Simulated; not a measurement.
# CaTl2Ge2: what a guessed cell relaxes into, part 2 of 2

The task: take a trial cell of CaTl2Ge2 to zero force and stress.

DFT PBE, scalar-relativistic, plane waves, PAW.

**4. Relaxation on the finer mesh**

The end of the coarse run is made exact in the group found at a tolerance of 0.06 Å and reduced to its primitive cell.

input.yaml

```yaml
crystal:
  lattice:
    - [-2.2651929316, 2.2651929316, 6.7923104484]
    - [2.2651929316, -2.2651929316, 6.7923104484]
    - [2.2651929316, 2.2651929316, -6.7923104484]
  atoms:
    - { symbol: Ca, position: [0.0, 0.0, 0.0] }
    - { symbol: Tl, position: [0.75, 0.25, 0.5] }
    - { symbol: Tl, position: [0.25, 0.75, 0.5] }
    - { symbol: Ge, position: [0.5891937012, 0.5891937012, 0.0] }
    - { symbol: Ge, position: [0.4108062988, 0.4108062988, 0.0] }
basis:
  ecutwfc: 420
kpoints:
  mp_grid: { grid: [12, 12, 12] }
hamiltonian:
  xc: pbe
scf:
  occupations: { method: gaussian, width: 0.1 }
output:
  forces: true
  stress: true
  eigenvalues: true
relax:
  adjacent_minimum: "off"
  f_tol: 0.01
  max_steps: 80
  cell: { stress_tol: 0.05 }
```

Run with:

```console
$ dft run input.yaml --threads 1 --pin off --max-ram 2560MiB --backend cpu --events-out ev --progress --plain --runs-dir out
```

Standard output:

```text
Warning: RAYON_NUM_THREADS=1 ignored (pool sized by the plan → 1); use --threads N
basis.fft_grid_basis auto: the FFT boxes are laid along the combinations [[1, 0, 1], [0, 1, 1], [0, 0, 1]] of the cell's own vectors, 4.530, 4.530 and 7.510 Å long. The dense box has 32×32×54 points. Along the cell's own vectors, as sized, it would have 54×54×54, 2.85 times as many. Of the 16 symmetry operations that the crystal satisfies within crystal.symmetry.tolerance (time reversal apart; of a slab, those that keep its plane) the dense box along the cell's own vectors carries 16, and the one as laid loses 12 of those. basis.fft_grid_basis: typed keeps the cell's own vectors: state it where this run's energies or levels are differenced outside the engine with another run's, or held beside a run that keeps those vectors.
Engine: dft, x86_64-unknown-linux-gnu
Pseudopotentials: kind: paw
Pseudopotential: Ca, paw, valence charge 10, recommended cutoff 420 eV (normal), Ca.paw
Pseudopotential: Tl, paw, valence charge 13, recommended cutoff 420 eV (normal), Tl.paw
Pseudopotential: Ge, paw, valence charge 14, recommended cutoff 420 eV (normal), Ge.paw
Functional definition: PBE
  parameter kappa = 0.804
  parameter beta = 0.06672455060314922
  exchange = pbe_x(kappa = kappa, mu = beta*pi^2/3)
  correlation = pbe_c(beta = beta)
Crystal: 5 atoms, lattice volume = 139.408 Å³
Basis set: ecut = 420 eV, 2767 PW (Γ), FFT grids on a1+a3, a2+a3, a3, exchange–correlation on 64×64×108 points (8 copies of the dense FFT grid, shifted against one another)
Bands: 39, of which v1, the nominal top of the filled ones, is band 32 counted from 1 (31 counted from 0)
Symmetry: 16 space group operations
Space group: I4/mmm (ITA 139), of the structure as read, at distance tolerance 5.2e-5 Å
k-points: 163 of 1728
Non-local potential: Ca, projectors of the file, l = 0: 3, l = 1: 2, l = 2: 2
Non-local potential: Tl, projectors of the file, l = 0: 2, l = 1: 2, l = 2: 2, l = 3: 1
Non-local potential: Ge, projectors of the file, l = 0: 2, l = 1: 2, l = 2: 3, l = 3: 1
PAW form: soft (Blöchl's): semilocal exchange-correlation on the pseudo side does not see the compensation charge
PAW one-centre angular grid: Ca, 110 points (default); XC on 64 Gauss nodes
PAW one-centre angular grid: Tl, 590 points (default); XC on 64 Gauss nodes
PAW one-centre angular grid: Ge, 590 points (default); XC on 64 Gauss nodes
Initial density: superposition of atomic densities (neutral atoms: chi_scale 0, normalization atom), corrected by the library's trained network
Initial wavefunctions: pseudopotential atomic-orbital guess
Functional: x = pbe(κ = 0.804, μ = 0.2195149727645171), c = pbe(β = 0.06672455060314922)
SCF iter   1: F=—  HF=-33295.471895 eV  |F-HF|=—  |Δ(HF+E_count)|=         —  Δρ=1.79e-3  dr2=1.68e-2  ethr=1.77e-3  ⟨swp⟩=8.6  Hψ=27892  notcnv=0
preconditioner: auto → Kerker (q_TF=auto, 2.396 Å⁻¹)  [metal: Δε(μ)=0.018 eV  Ē_g=17.128 eV  σ=0.100 eV  W_gap=0.10  n_scr=32 (ndim 8)  ℏωp=24.8 eV  f_vac=0.000  D(μ)=2.55/eV (n_scr^D=10)]
SCF iter   2: F=—  HF=-33295.473499 eV  |F-HF|=—  |Δ(HF+E_count)|=   1.60e-3  Δρ=1.10e-3  dr2=5.34e-3  ethr=2.63e-5  ⟨swp⟩=1.7  Hψ=7972  notcnv=0  defer=5
SCF iter   3: F=—  HF=-33295.473132 eV  |F-HF|=—  |Δ(HF+E_count)|=   3.67e-4  Δρ=4.15e-4  dr2=1.42e-3  ethr=8.34e-6  ⟨swp⟩=1.9  Hψ=6405  notcnv=0  defer=5
SCF iter   4: F=—  HF=-33295.472903 eV  |F-HF|=—  |Δ(HF+E_count)|=   2.29e-4  Δρ=2.05e-4  dr2=2.64e-4  ethr=2.23e-6  ⟨swp⟩=2.0  Hψ=6717  notcnv=0  defer=5
SCF iter   5: F=—  HF=-33295.472850 eV  |F-HF|=—  |Δ(HF+E_count)|=   5.26e-5  Δρ=4.82e-5  dr2=1.25e-5  ethr=4.13e-7  ⟨swp⟩=2.0  Hψ=6893  notcnv=0  defer=5
SCF iter   6: F=—  HF=-33295.472859 eV  |F-HF|=—  |Δ(HF+E_count)|=   9.26e-6  Δρ=1.83e-5  dr2=1.41e-6  ethr=1.95e-8  ⟨swp⟩=2.2  Hψ=8263  notcnv=0  defer=5
SCF iter   7: F=—  HF=-33295.472859 eV  |F-HF|=—  |Δ(HF+E_count)|=   9.88e-8  Δρ=1.05e-5  dr2=3.41e-7  ethr=2.20e-9  ⟨swp⟩=2.0  Hψ=11171  notcnv=0  defer=5
SCF iter   8: F=-33295.472859 eV  HF=-33295.472859 eV  |F-HF|=7.33e-8  |Δ(HF+E_count)|=   1.55e-7  Δρ=3.94e-6  dr2=9.96e-8  ethr=1.56e-10  ⟨swp⟩=8.6  Hψ=24765  notcnv=0
SCF 1 converged in 8 iterations: F = -33295.472859 eV  dr2 = 9.96e-8
relax step   1: F+E_penalty+E_count = -33295.47285913 eV  Δ(F+E_penalty+E_count) = +0.000e0 eV  max|allowed force component| = 1.220e-3 eV/Å  Δτ_max = 0.0000 Å  P = +0.102 GPa  Ω = 139.408 Å³  (8 SCF iters, dr2 threshold 1.00e-7 eV, accepted)
Crystal: 5 atoms, lattice volume = 139.672 Å³
Initial density: handed on by an earlier stage of this run
Initial wavefunctions: those handed on with the density
iter 1 solved again at ethr=1.65e-7 eV; its pass at ethr=3.10e-3 eV (dr2=1.06e-4 eV) is discarded
SCF iter   1: F=—  HF=-33295.473771 eV  |F-HF|=—  |Δ(HF+E_count)|=         —  Δρ=1.87e-4  dr2=4.09e-5  ethr=1.65e-7  ⟨swp⟩=3.0  Hψ=33675  notcnv=0
preconditioner: auto → Kerker (q_TF=auto, 2.396 Å⁻¹)  [metal: Δε(μ)=0.025 eV  Ē_g=17.098 eV  σ=0.100 eV  W_gap=0.14  n_scr=32 (ndim 8)  ℏωp=24.7 eV  f_vac=0.000  D(μ)=2.57/eV (n_scr^D=10)]
SCF iter   2: F=—  HF=-33295.473772 eV  |F-HF|=—  |Δ(HF+E_count)|=   6.70e-7  Δρ=1.10e-4  dr2=1.60e-5  ethr=6.40e-8  ⟨swp⟩=1.0  Hψ=6357  notcnv=0
SCF iter   3: F=—  HF=-33295.473769 eV  |F-HF|=—  |Δ(HF+E_count)|=   2.29e-6  Δρ=2.27e-5  dr2=2.02e-6  ethr=2.50e-8  ⟨swp⟩=2.0  Hψ=11363  notcnv=0
SCF iter   4: F=—  HF=-33295.473769 eV  |F-HF|=—  |Δ(HF+E_count)|=   1.97e-7  Δρ=1.28e-5  dr2=5.79e-7  ethr=3.15e-9  ⟨swp⟩=2.0  Hψ=11380  notcnv=0
SCF iter   5: F=-33295.473769 eV  HF=-33295.473769 eV  |F-HF|=4.04e-8  |Δ(HF+E_count)|=   2.15e-7  Δρ=4.31e-6  dr2=9.13e-8  ethr=4.80e-10  ⟨swp⟩=4.2  Hψ=19056  notcnv=0
SCF 2 converged in 5 iterations: F = -33295.473769 eV  dr2 = 9.13e-8
relax step   2: F+E_penalty+E_count = -33295.47376901 eV  Δ(F+E_penalty+E_count) = -9.099e-4 eV  max|allowed force component| = 1.096e-2 eV/Å  Δτ_max = 0.0033 Å  P = +0.033 GPa  Ω = 139.672 Å³  energy of the carried Pulay correction = -4.914e-5 eV  (5 SCF iters, dr2 threshold 3.07e-7 eV, accepted)
Crystal: 5 atoms, lattice volume = 139.824 Å³
Basis set: ecut = 420 eV, 2759 PW (Γ), FFT grids on a1+a3, a2+a3, a3, exchange–correlation on 64×64×108 points (8 copies of the dense FFT grid, shifted against one another)
iter 1 solved again at ethr=3.29e-7 eV; its pass at ethr=3.10e-3 eV (dr2=2.10e-4 eV) is discarded
SCF iter   1: F=—  HF=-33295.474361 eV  |F-HF|=—  |Δ(HF+E_count)|=         —  Δρ=3.39e-4  dr2=1.59e-4  ethr=3.29e-7  ⟨swp⟩=2.9  Hψ=34271  notcnv=0
preconditioner: auto → Kerker (q_TF=auto, 2.395 Å⁻¹)  [metal: Δε(μ)=0.017 eV  Ē_g=17.097 eV  σ=0.100 eV  W_gap=0.10  n_scr=32 (ndim 8)  ℏωp=24.7 eV  f_vac=0.000  D(μ)=2.61/eV (n_scr^D=12)]
SCF iter   2: F=—  HF=-33295.474342 eV  |F-HF|=—  |Δ(HF+E_count)|=   1.92e-5  Δρ=2.00e-4  dr2=7.60e-5  ethr=2.48e-7  ⟨swp⟩=1.0  Hψ=6357  notcnv=0
SCF iter   3: F=—  HF=-33295.474339 eV  |F-HF|=—  |Δ(HF+E_count)|=   2.47e-6  Δρ=3.76e-5  dr2=9.70e-6  ethr=1.19e-7  ⟨swp⟩=2.7  Hψ=11025  notcnv=0
SCF iter   4: F=—  HF=-33295.474339 eV  |F-HF|=—  |Δ(HF+E_count)|=   4.55e-8  Δρ=2.13e-5  dr2=8.63e-7  ethr=1.52e-8  ⟨swp⟩=2.0  Hψ=11410  notcnv=0
SCF iter   5: F=—  HF=-33295.474339 eV  |F-HF|=—  |Δ(HF+E_count)|=   6.26e-7  Δρ=7.97e-6  dr2=1.71e-7  ethr=1.35e-9  ⟨swp⟩=2.0  Hψ=11420  notcnv=0
SCF iter   6: F=-33295.474339 eV  HF=-33295.474339 eV  |F-HF|=4.46e-9  |Δ(HF+E_count)|=   3.67e-8  Δρ=2.94e-6  dr2=1.89e-8  ethr=1.12e-10  ⟨swp⟩=4.4  Hψ=19037  notcnv=0
SCF 3 converged in 6 iterations: F = -33295.474339 eV  dr2 = 1.89e-8
relax step   3: F+E_penalty+E_count = -33295.47433874 eV  Δ(F+E_penalty+E_count) = -5.697e-4 eV  max|allowed force component| = 8.542e-3 eV/Å  Δτ_max = 0.0068 Å  P = +0.008 GPa  Ω = 139.824 Å³  energy of the carried Pulay correction = -7.746e-5 eV  (6 SCF iters, dr2 threshold 7.16e-8 eV, accepted)
Initial wavefunctions: pseudopotential atomic-orbital guess (no wavefunctions were taken with the density)
iter 1 solved again at ethr=2.20e-6 eV; its pass at ethr=3.10e-3 eV (dr2=1.41e-3 eV) is discarded
SCF iter   1: F=—  HF=-33295.472968 eV  |F-HF|=—  |Δ(HF+E_count)|=         —  Δρ=3.05e-4  dr2=2.82e-6  ethr=2.20e-6  ⟨swp⟩=2.7  Hψ=40299  notcnv=0
eigensolver tolerance schedule: the retry pair's looser diagonalisation over-reported the residual by 498.97 of it (diagonalisation noise at 0.55 of the residual, at the tolerance the schedule requests for it); recorded, not acted on — ethr = c·dr2/N_el stays at c = 1.0e-1
preconditioner: auto → Kerker (q_TF=auto, 2.395 Å⁻¹)  [metal: Δε(μ)=0.018 eV  Ē_g=17.098 eV  σ=0.100 eV  W_gap=0.10  n_scr=32 (ndim 8)  ℏωp=24.7 eV  f_vac=0.000  D(μ)=2.61/eV (n_scr^D=12)]
SCF iter   2: F=—  HF=-33295.474052 eV  |F-HF|=—  |Δ(HF+E_count)|=   1.08e-3  Δρ=1.54e-4  dr2=7.06e-7  ethr=4.41e-9  ⟨swp⟩=2.0  Hψ=10142  notcnv=0
SCF iter   3: F=—  HF=-33295.474421 eV  |F-HF|=—  |Δ(HF+E_count)|=   3.70e-4  Δρ=4.05e-6  dr2=6.33e-9  ethr=1.10e-9  ⟨swp⟩=2.0  Hψ=9758  notcnv=0
SCF iter   4: F=—  HF=-33295.474422 eV  |F-HF|=—  |Δ(HF+E_count)|=   1.98e-7  Δρ=1.15e-6  dr2=2.86e-9  ethr=9.89e-12  ⟨swp⟩=2.0  Hψ=11430  notcnv=0
SCF iter   5: F=—  HF=-33295.474422 eV  |F-HF|=—  |Δ(HF+E_count)|=   1.26e-9  Δρ=6.24e-7  dr2=1.46e-9  ethr=4.47e-12  ⟨swp⟩=2.0  Hψ=7987  notcnv=0
SCF iter   6: F=—  HF=-33295.474422 eV  |F-HF|=—  |Δ(HF+E_count)|=  4.66e-10  Δρ=1.69e-7  dr2=1.49e-10  ethr=2.28e-12  ⟨swp⟩=2.0  Hψ=11419  notcnv=0
SCF iter   7: F=-33295.474422 eV  HF=-33295.474422 eV  |F-HF|=1.46e-11  |Δ(HF+E_count)|=  1.46e-11  Δρ=4.06e-8  dr2=7.82e-12  ethr=1.00e-12  ⟨swp⟩=4.1  Hψ=19004  notcnv=0
SCF 4 converged in 7 iterations: F = -33295.474422 eV  dr2 = 7.82e-12
relax step   4: F+E_penalty+E_count = -33295.47442163 eV  Δ(F+E_penalty+E_count) = -8.289e-5 eV  max|allowed force component| = 8.574e-3 eV/Å  Δτ_max = 0.0000 Å  P = +0.008 GPa  Ω = 139.824 Å³  stress off target by 1.33e-2 GPa  SCF on the basis re-selected at this cell (its energy is not comparable with the rows above)  (7 SCF iters)
basis re-selected at this cell: Δ(F+E_penalty+E_count) = -8.289e-5 eV, ΔP = -0.000 GPa vs the last step (what re-selecting the basis moved, of the pressure what is left beyond the Pulay correction that the steps carried, after the strain that the cell walked since its last selection, with what the two solves' SCF thresholds leave and, on support functions, any second-order correction that the steps lacked; it is no measure of the basis error at this ecutwfc). This SCF's stress stands 1.33e-2 GPa from its target on what of the cell is left free (relax.cell.stress_tol is 5.00e-2 GPa) and its largest allowed force component is 8.57e-3 eV/Å (relax.f_tol is 1.00e-2 eV/Å): within both
SCF converged after 7 iterations
Free energy (F): -33295.474422 eV
Harris-Foulkes:  -33295.474422 eV  (|F-HF|=1.46e-11)
Internal energy: -33295.461394 eV  (E = F + TS)
E sigma→0 (E₀):  -33295.467908 eV
Entropy (-TS):   -0.013028 eV (-2.606 meV/atom)
Fermi energy:    8.570851 eV
--- Per-component energies (eV) ---
  E_band       = -460.606354
  E_kinetic    = 1164.560175
  E_local      = -7726.065045  (includes V_loc(G=0)·N_el)
  E_nonlocal   = 1529.372670
  E_hartree    = 3191.031074
  E_xc         = -748.637833
  E_vxc        = -583.011101  (∫ρ·V_xc dr)
  E_paw        = -25221.806594  (= ΣΔE_a)
  E_vpaw       = -1227.526009  (= ΣTr[D̂ρ^β])
  E_aug_tail   = 0.000744  (compensation charges beyond the density's cutoff)
  E_ewald      = -5483.916587
  E_smearing   = -0.013028  (= −TS)
  E_closure    = 0.000000  (closes the sum)
  Σ components = -33295.474422   (vs F -33295.474422, Δ=0.00e0)
--- Forces (eV/Å), atoms counted from 1 ---
  atom   1  Ca     0.00000000     0.00000000     0.00000000
  atom   2  Tl     0.00000000     0.00000000     0.00000000
  atom   3  Tl     0.00000000    -0.00000000     0.00000000
  atom   4  Ge     0.00000000    -0.00000000    -0.00857423
  atom   5  Ge    -0.00000000     0.00000000     0.00857423
  max |Σ_I F_I| component: 1.04e-17 eV/Å
--- Stress (GPa, compression-positive) ---
        0.013277       0.000000       0.000000
        0.000000       0.013277       0.000000
        0.000000       0.000000      -0.002959
  P = ⅓ Tr σ = 0.0079 GPa (0.079 kbar)
--- Band table (eV; the first three rows and the last of 163) ---
  k-point 0: bands = ["-33.5010", "-15.9333", "-15.8299", "-15.8299", "-15.7671", "-15.7644", "-15.7545", "-15.7520", "-15.7306", "-15.7306", "-15.6828", "-14.5479", "-14.4383", "-14.4383", "-3.5532", "-3.3721", "-3.2160", "-3.0492", "-3.0492", "-2.7092", "-2.7092", "-2.6506", "-2.5785", "-2.2671", "-1.9500", "1.0119", "1.4618", "5.9728", "7.5174", "7.5174", "7.9392", "7.9392", "8.9528", "9.3327", "9.9395", "10.4674", "11.3409", "11.4078", "11.4078"]
  k-point 1: bands = ["-33.5009", "-15.9333", "-15.8300", "-15.8298", "-15.7674", "-15.7643", "-15.7545", "-15.7519", "-15.7306", "-15.7306", "-15.6827", "-14.5478", "-14.4394", "-14.4393", "-3.5209", "-3.3424", "-3.1868", "-3.0623", "-3.0253", "-2.7441", "-2.7066", "-2.6652", "-2.5986", "-2.3212", "-1.8663", "1.0582", "1.5132", "5.2660", "7.2751", "7.4699", "7.5506", "8.3707", "9.1426", "9.8185", "10.2061", "10.6773", "11.0968", "11.4296", "11.4886"]
  k-point 2: bands = ["-33.5007", "-15.9332", "-15.8301", "-15.8296", "-15.7680", "-15.7639", "-15.7547", "-15.7516", "-15.7307", "-15.7306", "-15.6824", "-14.5472", "-14.4422", "-14.4418", "-3.4528", "-3.2596", "-3.0965", "-3.0902", "-2.9591", "-2.8357", "-2.7267", "-2.6994", "-2.6530", "-2.4480", "-1.6260", "1.1937", "1.6478", "4.3368", "6.8177", "6.8346", "6.9352", "9.0746", "9.4493", "10.2656", "10.6827", "10.7589", "11.1164", "11.5540", "11.7904"]
  k-point 162: bands = ["-33.5010", "-15.9333", "-15.8299", "-15.8299", "-15.7671", "-15.7646", "-15.7545", "-15.7519", "-15.7307", "-15.7307", "-15.6828", "-14.5481", "-14.4383", "-14.4383", "-3.5532", "-3.3826", "-3.2147", "-3.0487", "-3.0487", "-2.7094", "-2.7094", "-2.6515", "-2.5785", "-2.2671", "-1.1554", "-1.0910", "4.2881", "5.8180", "5.9070", "6.9274", "6.9274", "9.2830", "9.5384", "9.5384", "10.0721", "10.2462", "10.2462", "11.3358", "11.4940"]
--- Relaxed structure (3 steps of the walk, 3 accepted, 1 SCFs on fresh bases) ---
  F+E_penalty+E_count = -33295.47442163 eV   max|allowed force component| = 8.574e-3 eV/Å   (the final SCF, on the basis selected at the relaxed cell)
  cell:  # Å, volume = 139.8236 Å³
    - [-2.2575951021290956, 2.2575951021290956, 6.858489001442763]
    - [2.2575951021290956, -2.2575951021290956, 6.858489001442763]
    - [2.2575951021290956, 2.2575951021290956, -6.858489001442763]
  atoms:
    - { symbol: Ca, position: [7.661855958242186e-20, 7.661855958242177e-20, -1.486902244192083e-34] }
    - { symbol: Tl, position: [0.7500000000000001, 0.24999999999999994, 0.5000000000000001] }
    - { symbol: Tl, position: [0.24999999999999994, 0.7500000000000001, 0.5000000000000001] }
    - { symbol: Ge, position: [0.5884542753627998, 0.5884542753627998, 1.14045350310565e-34] }
    - { symbol: Ge, position: [0.4115457246372001, 0.4115457246372001, -2.6041720796607663e-34] }
```

Wall time 4.4 min (1 thread of Intel Xeon Platinum 8259CL at 2.50GHz (Skylake/Cascade Lake), shared host); peak memory 0.92 GiB.

Step by step:

| step | energy from step 1 (eV/cell) | largest force component (eV/Å) | pressure (GPa) | volume (Å³) |
| --- | --- | --- | --- | --- |
| 1 | 0.0000 | 0.0012 | 0.10 | 139.41 |
| 2 | -0.0009 | 0.0110 | 0.03 | 139.67 |
| 3 | -0.0015 | 0.0085 | 0.01 | 139.82 |
| 4 | -0.0016 | 0.0086 | 0.01 | 139.82 |

Step 1 is the start. Step 4 repeats the geometry before it on a plane-wave basis chosen anew for that cell, so its energy need not be comparable with the rows above.

Lengths and angles in the start's conventional setting:

|  | before | after | change |
| --- | --- | --- | --- |
| a (Å) | 4.530 | 4.515 | -0.3 % |
| b (Å) | 4.530 | 4.515 | -0.3 % |
| c (Å) | 13.585 | 13.717 | +1.0 % |
| volume (Å³/atom) | 27.88 | 27.96 | +0.3 % |
| shortest distance (Å) | 2.423 | 2.427 | +0.1 % |
| space group (0.01 Å) | I4/mmm | I4/mmm | same |

The run keeps the 16 symmetry operations of the start, so it could not have lowered the symmetry.

**5. Changing settings: chi_scale 0.0**

input.yaml

```yaml
crystal:
  lattice:
    - [-2.2575951021, 2.2575951021, 6.8584890014]
    - [2.2575951021, -2.2575951021, 6.8584890014]
    - [2.2575951021, 2.2575951021, -6.8584890014]
  atoms:
    - { symbol: Ca, position: [0.0, 0.0, 0.0] }
    - { symbol: Tl, position: [0.75, 0.25, 0.5] }
    - { symbol: Tl, position: [0.25, 0.75, 0.5] }
    - { symbol: Ge, position: [0.5884542754, 0.5884542754, 0.0] }
    - { symbol: Ge, position: [0.4115457246, 0.4115457246, 0.0] }
basis:
  ecutwfc: 420
kpoints:
  mp_grid: { grid: [12, 12, 12] }
hamiltonian:
  xc: pbe
scf:
  occupations: { method: gaussian, width: 0.1 }
  initial_density: { chi_scale: 0.0 }
output:
  forces: true
  eigenvalues: true
  stress: true
```

Run with:

```console
$ dft run input.yaml --threads 1 --pin off --max-ram 2560MiB --backend cpu --events-out ev --progress --plain --runs-dir out
```

Standard output, cut to the lines that bear on the results:

```text
Warning: RAYON_NUM_THREADS=1 ignored (pool sized by the plan → 1); use --threads N
[...]
Pseudopotentials: kind: paw
Pseudopotential: Ca, paw, valence charge 10, recommended cutoff 420 eV (normal), Ca.paw
Pseudopotential: Tl, paw, valence charge 13, recommended cutoff 420 eV (normal), Tl.paw
Pseudopotential: Ge, paw, valence charge 14, recommended cutoff 420 eV (normal), Ge.paw
Functional definition: PBE
[...]
Crystal: 5 atoms, lattice volume = 139.824 Å³
[...]
  atom   2  Tl    -0.00000000     0.00000000     0.00000000
  atom   3  Tl     0.00000000     0.00000000     0.00000000
  atom   4  Ge     0.00000000    -0.00000000    -0.00857619
  atom   5  Ge    -0.00000000    -0.00000000     0.00857619
[...]
--- Stress (GPa, compression-positive) ---
        0.013170       0.000000       0.000000
        0.000000       0.013170      -0.000000
       -0.000000      -0.000000      -0.002952
  P = ⅓ Tr σ = 0.0078 GPa (0.078 kbar)
--- Band table (eV; the first three rows and the last of 163) ---
[...]
```

Wall time 80 s (1 thread of Intel Xeon Platinum 8259CL at 2.50GHz (Skylake/Cascade Lake), shared host); peak memory 0.85 GiB.

```csv
run,ending,energy change,pressure (GPa),gap (eV),force (eV/Å),cycles,time
step 4,converged,0,0.0,0.00,0.01,-,4.4 min
variant,converged,0.0 meV/atom,0.0,0.00,0.01,10,80 s
```

Same state: the changed start leaves the energy within 0.5 meV/atom.

**6. Results**

This closing draws on all 2 parts. Changes of volume or cell count from the first structure of part 1.

| quantity | value |
| --- | --- |
| symmetry at the end (tolerance 0.05 Å) | space group I4/mmm (No. 139) |
| conventional cell | a = 4.515 Å, b = 4.515 Å, c = 13.717 Å, α = 90.00°, β = 90.00°, γ = 90.00° |
| volume | 27.96 Å³/atom |
| energy over the elements | -0.07 eV/atom |
| gap on the mesh | none (metal) |

What this shows: The space group I4/mmm (No. 139) is kept, and the volume per atom grows by 13.9 % from the first guess. It lies below the elements, which doesn't yet make it stable: competing phases were not computed in this session. No finished test with a distortion of lower symmetry is shown, so the end may be a saddle point. Spin-orbit coupling is left out for Tl.
